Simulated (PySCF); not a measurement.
# Ways to converge the SCF of Bi2

The same problem is solved with other solver options, one edit a run.

The runs use PySCF 2.14.0; each script names its method and basis.

4 further runs of the same task are left out: 1 for a known fault of the program, 3 that didn't finish.

## (1) The system as given

Bi2: 2 atoms, charge 0, spin multiplicity 1.

Bond lengths: Bi1–Bi2 3.066 Å.

## (2) The base run

Contents of input.py:

```python
from pyscf import gto, dft

mol = gto.M(
    atom='Bi 0 0 0; Bi 0 0 3.066',
    basis='sbkjc',
    ecp={'Bi': 'sbkjc'},
    charge=0,
    spin=0,
    symmetry=True,
    verbose=4,
)
mf = dft.RKS(mol, xc='wb97x')
mf.kernel()
g = mf.nuc_grad_method()
g.grid_response = True
g.kernel()
mf.dip_moment()
print('orbital energies (hartree):', mf.mo_energy[..., max(0, mol.nelec[1]-3):mol.nelec[0]+3].round(4))
```

Command:

```bash
$ python input.py
```

Its log is not repeated here.

In short: E(SCF) = -10.868097 Eh, 6 cycles, μ = 0.00 D, gradient on the second atom 0.0810 Eh/bohr.

The bond length is a typed value, not an optimised one.

## (3) Point-group symmetry off

Run 1 changes point-group symmetry: on → off.

Edit input.py of step 2 so:

```diff
@@ -8,3 +8,2 @@
     spin=0,
-    symmetry=True,
     verbose=4,
```

Command:

```bash
$ python input.py
```

Standard output:

```text
PySCF version 2.14.0

[INPUT] verbose = 4
[INPUT] num. atoms = 2
[INPUT] num. electrons = 10
[INPUT] charge = 0
[INPUT] spin (= nelec alpha-beta = 2S) = 0
[INPUT] symmetry False subgroup None
[INPUT] Mole.unit = angstrom
[INPUT] Symbol           X                Y                Z      unit          X                Y                Z       unit  Magmom
[INPUT]  1 Bi     0.000000000000   0.000000000000   0.000000000000 AA    0.000000000000   0.000000000000   0.000000000000 Bohr   0.0
[INPUT]  2 Bi     0.000000000000   0.000000000000   3.066000000000 AA    0.000000000000   0.000000000000   5.793900297916 Bohr   0.0

nuclear repulsion = 4.31488267221135
number of shells = 8
number of NR pGTOs = 40
number of NR cGTOs = 16
basis = sbkjc
ecp = {'Bi': 'sbkjc'}

******** <class 'pyscf.dft.rks.RKS'> ********
method = RKS
initial guess = minao
damping factor = 0
level_shift factor = 0
DIIS = <class 'pyscf.scf.diis.CDIIS'>
diis_start_cycle = 1
diis_space = 8
diis_damp = 0
SCF conv_tol = 1e-09
SCF conv_tol_grad = None
SCF max_cycles = 50
direct_scf = True
direct_scf_tol = 1e-13
XC library pyscf.dft.libxc version 7.0.0
    S. Lehtola, C. Steigemann, M. J.T. Oliveira, and M. A.L. Marques.,  SoftwareX 7, 1–5 (2018)
XC functionals = wb97x
    J.-D. Chai and M. Head-Gordon.,  J. Chem. Phys. 128, 084106 (2008)
radial grids:
    Treutler-Ahlrichs [JCP 102, 346 (1995); DOI:10.1063/1.469408] (M4) radial grids

becke partition: Becke, JCP 88, 2547 (1988); DOI:10.1063/1.454033
pruning grids: <function nwchem_prune>
grids dens level: 3
symmetrized grids: False
atomic radii adjust function: <function treutler_atomic_radii_adjust>
small_rho_cutoff = 0
Set gradient conv threshold to 3.16228e-05
Initial guess from minao.
tot grids = 46888
init E= -10.4586122905809
  HOMO = -0.16677040753435  LUMO = -0.0976324659396108  gap/eV = 1.88134
cycle= 1 E= -10.8676456958697  delta_E= -0.409  |g|= 0.0207  |ddm|= 1.98
  HOMO = -0.276950110626929  LUMO = -0.0763112258733759  gap/eV = 5.45966
cycle= 2 E= -10.8680562891455  delta_E= -0.000411  |g|= 0.00529  |ddm|= 0.0927
  HOMO = -0.276273843473451  LUMO = -0.0756095570280466  gap/eV = 5.46035
cycle= 3 E= -10.8680961027356  delta_E= -3.98e-05  |g|= 0.000822  |ddm|= 0.0319
  HOMO = -0.276384019977333  LUMO = -0.0757534825824897  gap/eV = 5.45944
cycle= 4 E= -10.8680970977069  delta_E= -9.95e-07  |g|= 4.98e-05  |ddm|= 0.00596
  HOMO = -0.276376570161643  LUMO = -0.0757523911467555  gap/eV = 5.45926
cycle= 5 E= -10.8680971002899  delta_E= -2.58e-09  |g|= 3.4e-06  |ddm|= 0.000251
  HOMO = -0.27637958285812  LUMO = -0.0757552021699436  gap/eV = 5.45927
cycle= 6 E= -10.8680971003003  delta_E= -1.04e-11  |g|= 2.25e-07  |ddm|= 1.36e-05
  HOMO = -0.276379521246696  LUMO = -0.0757551586345548  gap/eV = 5.45927
Extra cycle  E= -10.8680971003003  delta_E= -2.84e-14  |g|= 4.35e-08  |ddm|= 6.64e-07
converged SCF energy = -10.8680971003003

******** <class 'pyscf.grad.rks.Gradients'> for <class 'pyscf.dft.rks.RKS'> ********
unit = Eh/Bohr
grid_response = True
--------------- RKS gradients ---------------
         x                y                z
0 Bi    -0.0000000000    -0.0000000000    -0.0810406856
1 Bi     0.0000000000     0.0000000000     0.0810406856
----------------------------------------------
Dipole moment(X, Y, Z, Debye): -0.00000,  0.00000, -0.00000
orbital energies (hartree): [-0.3167 -0.2764 -0.2764 -0.0758 -0.0758 -0.0029]
```

Run time: 2.7 s. Hardware: 1 thread, shared host.

Result: E(SCF) = -10.868097 Eh (no change), 6 cycles, μ = 0.00 D, gradient on the second atom 0.0810 Eh/bohr.

## (4) Damping 0.5

Run 2 changes damping: none → 0.5.

Edit input.py of step 2 so:

```diff
@@ -12,2 +12,4 @@
 mf = dft.RKS(mol, xc='wb97x')
+mf.damp = 0.5
+mf.diis_start_cycle = 8
 mf.kernel()
```

Command:

```bash
$ python input.py
```

Standard output:

```text
[... 7 set-up lines left out, the same as in an earlier log ...]
[INPUT] symmetry True subgroup None
[... 6 set-up lines left out, the same as in an earlier log ...]
point group symmetry = Dooh
symmetry origin: [0.         0.         2.89695015]
symmetry axis x: [1. 0. 0.]
symmetry axis y: [0. 1. 0.]
symmetry axis z: [0. 0. 1.]
num. orbitals of irrep A1g = 4
num. orbitals of irrep E1gx = 2
num. orbitals of irrep E1gy = 2
num. orbitals of irrep A1u = 4
num. orbitals of irrep E1uy = 2
num. orbitals of irrep E1ux = 2
[... 6 set-up lines left out, the same as in an earlier log ...]
******** <class 'pyscf.dft.rks_symm.SymAdaptedRKS'> ********
method = SymAdaptedRKS
[... 1 set-up line left out, the same as in an earlier log ...]
damping factor = 0.5
[... 2 set-up lines left out, the same as in an earlier log ...]
diis_start_cycle = 8
[... 17 set-up lines left out, the same as in an earlier log ...]
symmetrized grids: True
[... 2 set-up lines left out, the same as in an earlier log ...]
Freeze 0 electrons in irreps []
    10 free electrons in irreps A1g E1gx E1gy A1u E1uy E1ux
[... 3 set-up lines left out, the same as in an earlier log ...]
init E= -10.4586122905809
HOMO (E1ux) = -0.166770407534351  LUMO (E1gy) = -0.0976324659396102  gap/eV = 1.88134
cycle= 1 E= -10.8676456958697  delta_E= -0.409  |g|= 0.0207  |ddm|= 1.98
HOMO (E1ux) = -0.221858683126362  LUMO (E1gy) = -0.0868983165959394  gap/eV = 3.67246
cycle= 2 E= -10.8679243689476  delta_E= -0.000279  |g|= 0.0123  |ddm|= 0.0494
HOMO (E1ux) = -0.249253406486716  LUMO (E1gy) = -0.0814303410173935  gap/eV = 4.56670
cycle= 3 E= -10.8680270356007  delta_E= -0.000103  |g|= 0.00754  |ddm|= 0.0287
HOMO (E1ux) = -0.262883608354665  LUMO (E1gy) = -0.0786439008275682  gap/eV = 5.01342
cycle= 4 E= -10.8680677490352  delta_E= -4.07e-05  |g|= 0.00474  |ddm|= 0.0176
HOMO (E1ux) = -0.269666034594053  LUMO (E1gy) = -0.0772232150509871  gap/eV = 5.23664
cycle= 5 E= -10.8680845684364  delta_E= -1.68e-05  |g|= 0.00303  |ddm|= 0.0111
HOMO (E1ux) = -0.273040677806007  LUMO (E1gy) = -0.0764990289371928  gap/eV = 5.34817
cycle= 6 E= -10.8680916864321  delta_E= -7.12e-06  |g|= 0.00196  |ddm|= 0.00715
HOMO (E1ux) = -0.274719406785985  LUMO (E1gy) = -0.0761303026705083  gap/eV = 5.40388
cycle= 7 E= -10.8680947437338  delta_E= -3.06e-06  |g|= 0.00128  |ddm|= 0.00466
HOMO (E1ux) = -0.27638916822885  LUMO (E1gy) = -0.0757557308212578  gap/eV = 5.45951
cycle= 8 E= -10.8680968507962  delta_E= -2.11e-06  |g|= 0.000407  |ddm|= 0.00613
HOMO (E1ux) = -0.276379757916082  LUMO (E1gy) = -0.0757511388421505  gap/eV = 5.45938
cycle= 9 E= -10.8680970731042  delta_E= -2.22e-07  |g|= 0.000134  |ddm|= 0.002
HOMO (E1ux) = -0.276378895511978  LUMO (E1gy) = -0.0757541950950411  gap/eV = 5.45928
cycle= 10 E= -10.8680971002903  delta_E= -2.72e-08  |g|= 3.17e-06  |ddm|= 0.000987
HOMO (E1ux) = -0.27637949250628  LUMO (E1gy) = -0.0757551275318357  gap/eV = 5.45927
cycle= 11 E= -10.8680971003003  delta_E= -9.99e-12  |g|= 2.25e-07  |ddm|= 1.55e-05
HOMO (E1ux) = -0.276379513129009  LUMO (E1gy) = -0.0757551498681139  gap/eV = 5.45927
Extra cycle  E= -10.8680971003003  delta_E= -6.04e-14  |g|= 4.81e-08  |ddm|= 6.64e-07
converged SCF energy = -10.8680971003003

******** <class 'pyscf.grad.rks.Gradients'> for <class 'pyscf.dft.rks_symm.SymAdaptedRKS'> ********
unit = Eh/Bohr
grid_response = True

WARN: Unable to to identify input symmetry using original axes.
Different symmetry axes will be used.

--------------- SymAdaptedRKS gradients ---------------
         x                y                z
0 Bi     0.0000000000     0.0000000000    -0.0810406875
1 Bi     0.0000000000     0.0000000000     0.0810406875
----------------------------------------------
Dipole moment(X, Y, Z, Debye):  0.00000,  0.00000, -0.00000
orbital energies (hartree): [-0.3167 -0.2764 -0.2764 -0.0758 -0.0758 -0.0029]
```

It took 3 s on 1 thread, shared host.

This run: E(SCF) = -10.868097 Eh (no change), 11 cycles, μ = 0.00 D, gradient on the second atom 0.0810 Eh/bohr.

The script also starts DIIS later, which adds to the count of cycles.

## (5) Convergence threshold 1e-11 hartree

Run 3 changes convergence threshold: default → 1e-11 hartree.

Edit input.py of step 2 so:

```diff
@@ -12,2 +12,3 @@
 mf = dft.RKS(mol, xc='wb97x')
+mf.conv_tol = 1e-11
 mf.kernel()
```

Command:

```bash
$ python input.py
```

Standard output:

```text
[... 40 set-up lines left out, the same as in an earlier log ...]
SCF conv_tol = 1e-11
[... 19 set-up lines left out, the same as in an earlier log ...]
Set gradient conv threshold to 3.16228e-06
[... 2 set-up lines left out, the same as in an earlier log ...]
init E= -10.4586122905809
HOMO (E1ux) = -0.166770407534351  LUMO (E1gy) = -0.0976324659396102  gap/eV = 1.88134
cycle= 1 E= -10.8676456958697  delta_E= -0.409  |g|= 0.0207  |ddm|= 1.98
HOMO (E1ux) = -0.276950110626929  LUMO (E1gy) = -0.0763112258733759  gap/eV = 5.45966
cycle= 2 E= -10.8680562891455  delta_E= -0.000411  |g|= 0.00529  |ddm|= 0.0927
HOMO (E1ux) = -0.27627384347345  LUMO (E1gy) = -0.0756095570280469  gap/eV = 5.46035
cycle= 3 E= -10.8680961027356  delta_E= -3.98e-05  |g|= 0.000822  |ddm|= 0.0319
HOMO (E1ux) = -0.276384019977331  LUMO (E1gy) = -0.0757534825824883  gap/eV = 5.45944
cycle= 4 E= -10.8680970977069  delta_E= -9.95e-07  |g|= 4.98e-05  |ddm|= 0.00596
HOMO (E1ux) = -0.276376570161643  LUMO (E1gy) = -0.075752391146756  gap/eV = 5.45926
cycle= 5 E= -10.8680971002899  delta_E= -2.58e-09  |g|= 3.4e-06  |ddm|= 0.000251
HOMO (E1ux) = -0.276379582858118  LUMO (E1gy) = -0.0757552021699411  gap/eV = 5.45927
cycle= 6 E= -10.8680971003003  delta_E= -1.04e-11  |g|= 2.25e-07  |ddm|= 1.36e-05
HOMO (E1ux) = -0.276379523487934  LUMO (E1gy) = -0.0757551630830448  gap/eV = 5.45927
cycle= 7 E= -10.8680971003003  delta_E= -3.2e-14  |g|= 4.77e-09  |ddm|= 8.35e-07
HOMO (E1ux) = -0.276379522127469  LUMO (E1gy) = -0.0757551613824648  gap/eV = 5.45927
Extra cycle  E= -10.8680971003003  delta_E= 1.78e-15  |g|= 7.87e-10  |ddm|= 2.4e-08
converged SCF energy = -10.8680971003003

******** <class 'pyscf.grad.rks.Gradients'> for <class 'pyscf.dft.rks_symm.SymAdaptedRKS'> ********
unit = Eh/Bohr
grid_response = True

WARN: Unable to to identify input symmetry using original axes.
Different symmetry axes will be used.

--------------- SymAdaptedRKS gradients ---------------
         x                y                z
0 Bi     0.0000000000     0.0000000000    -0.0810406810
1 Bi     0.0000000000     0.0000000000     0.0810406810
----------------------------------------------
Dipole moment(X, Y, Z, Debye):  0.00000,  0.00000, -0.00000
orbital energies (hartree): [-0.3167 -0.2764 -0.2764 -0.0758 -0.0758 -0.0029]
```

Run time: 2.7 s. Hardware: 1 thread, shared host.

Outcome: E(SCF) = -10.868097 Eh (no change), 7 cycles, μ = 0.00 D, gradient on the second atom 0.0810 Eh/bohr.

## (6) DIIS space 2

Run 4 changes DIIS space: default → 2.

Edit input.py of step 2 so:

```diff
@@ -12,2 +12,3 @@
 mf = dft.RKS(mol, xc='wb97x')
+mf.diis_space = 2
 mf.kernel()
```

Command:

```bash
$ python input.py
```

Standard output:

```text
[... 38 set-up lines left out, the same as in an earlier log ...]
diis_space = 2
[... 24 set-up lines left out, the same as in an earlier log ...]
init E= -10.4586122905809
HOMO (E1ux) = -0.166770407534351  LUMO (E1gy) = -0.0976324659396102  gap/eV = 1.88134
cycle= 1 E= -10.8676456958697  delta_E= -0.409  |g|= 0.0207  |ddm|= 1.98
HOMO (E1ux) = -0.276950110626929  LUMO (E1gy) = -0.0763112258733759  gap/eV = 5.45966
cycle= 2 E= -10.8680562891455  delta_E= -0.000411  |g|= 0.00529  |ddm|= 0.0927
HOMO (E1ux) = -0.27627384347345  LUMO (E1gy) = -0.0756095570280469  gap/eV = 5.46035
cycle= 3 E= -10.8680961027356  delta_E= -3.98e-05  |g|= 0.000822  |ddm|= 0.0319
HOMO (E1ux) = -0.276368495491464  LUMO (E1gy) = -0.075734863382682  gap/eV = 5.45952
cycle= 4 E= -10.8680970934357  delta_E= -9.91e-07  |g|= 7.74e-05  |ddm|= 0.00574
HOMO (E1ux) = -0.276377255832962  LUMO (E1gy) = -0.075751785695438  gap/eV = 5.45930
cycle= 5 E= -10.8680971001528  delta_E= -6.72e-09  |g|= 1.24e-05  |ddm|= 0.000456
HOMO (E1ux) = -0.27637919065626  LUMO (E1gy) = -0.0757547886658278  gap/eV = 5.45927
cycle= 6 E= -10.8680971002928  delta_E= -1.4e-10  |g|= 2.48e-06  |ddm|= 5.22e-05
HOMO (E1ux) = -0.276379456380556  LUMO (E1gy) = -0.0757550918176795  gap/eV = 5.45927
Extra cycle  E= -10.8680971002997  delta_E= -6.85e-12  |g|= 6.88e-07  |ddm|= 1.05e-05
converged SCF energy = -10.8680971002997

******** <class 'pyscf.grad.rks.Gradients'> for <class 'pyscf.dft.rks_symm.SymAdaptedRKS'> ********
unit = Eh/Bohr
grid_response = True

WARN: Unable to to identify input symmetry using original axes.
Different symmetry axes will be used.

--------------- SymAdaptedRKS gradients ---------------
         x                y                z
0 Bi     0.0000000000     0.0000000000    -0.0810407276
1 Bi     0.0000000000     0.0000000000     0.0810407276
----------------------------------------------
Dipole moment(X, Y, Z, Debye):  0.00000,  0.00000, -0.00000
orbital energies (hartree): [-0.3167 -0.2764 -0.2764 -0.0758 -0.0758 -0.0029]
```

Wall time 2.6 s (1 thread, shared host).

Result: E(SCF) = -10.868097 Eh (no change), 6 cycles, μ = 0.00 D, gradient on the second atom 0.0810 Eh/bohr.

## (7) Comparison

| run | E(SCF) (hartree) | from base (eV) | cycles | gap (eV) |
| --- | --- | --- | --- | --- |
| base | -10.868097 | 0 | 6 | 5.46 |
| point-group symmetry off | -10.868097 | 0.0000 | 6 | 5.46 |
| damping 0.5 | -10.868097 | 0.0000 | 11 | 5.46 |
| convergence threshold 1e-11 hartree | -10.868097 | 0.0000 | 7 | 5.46 |
| DIIS space 2 | -10.868097 | 0.0000 | 6 | 5.46 |

Wall time on 1 thread, shared host, start-up included: base 2.4 s; point-group symmetry off 2.7 s; damping 0.5 3 s; convergence threshold 1e-11 hartree 2.7 s; DIIS space 2 2.6 s.

Distance from each run's final energy (log10 hartree) by cycle:

| run | cycle 1 | cycle 2 | cycle 3 | cycle 5 | cycle 8 | cycle 12 |
| --- | --- | --- | --- | --- | --- | --- |
| base | -3.3 | -4.4 | -6.0 | -11.0 | done | done |
| point-group symmetry off | -3.3 | -4.4 | -6.0 | -11.0 | done | done |
| damping 0.5 | -3.3 | -3.8 | -4.2 | -4.9 | -6.6 | done |
| convergence threshold 1e-11 hartree | -3.3 | -4.4 | -6.0 | -11.0 | done | done |
| DIIS space 2 | -3.3 | -4.4 | -6.0 | -9.8 | done | done |

**Reading.** The SCF energy stays the same, to the digits that matter, with point-group symmetry off or damping 0.5 or convergence threshold 1e-11 hartree or DIIS space 2. The base needs 6 cycles and the run with damping 0.5 needs 11.
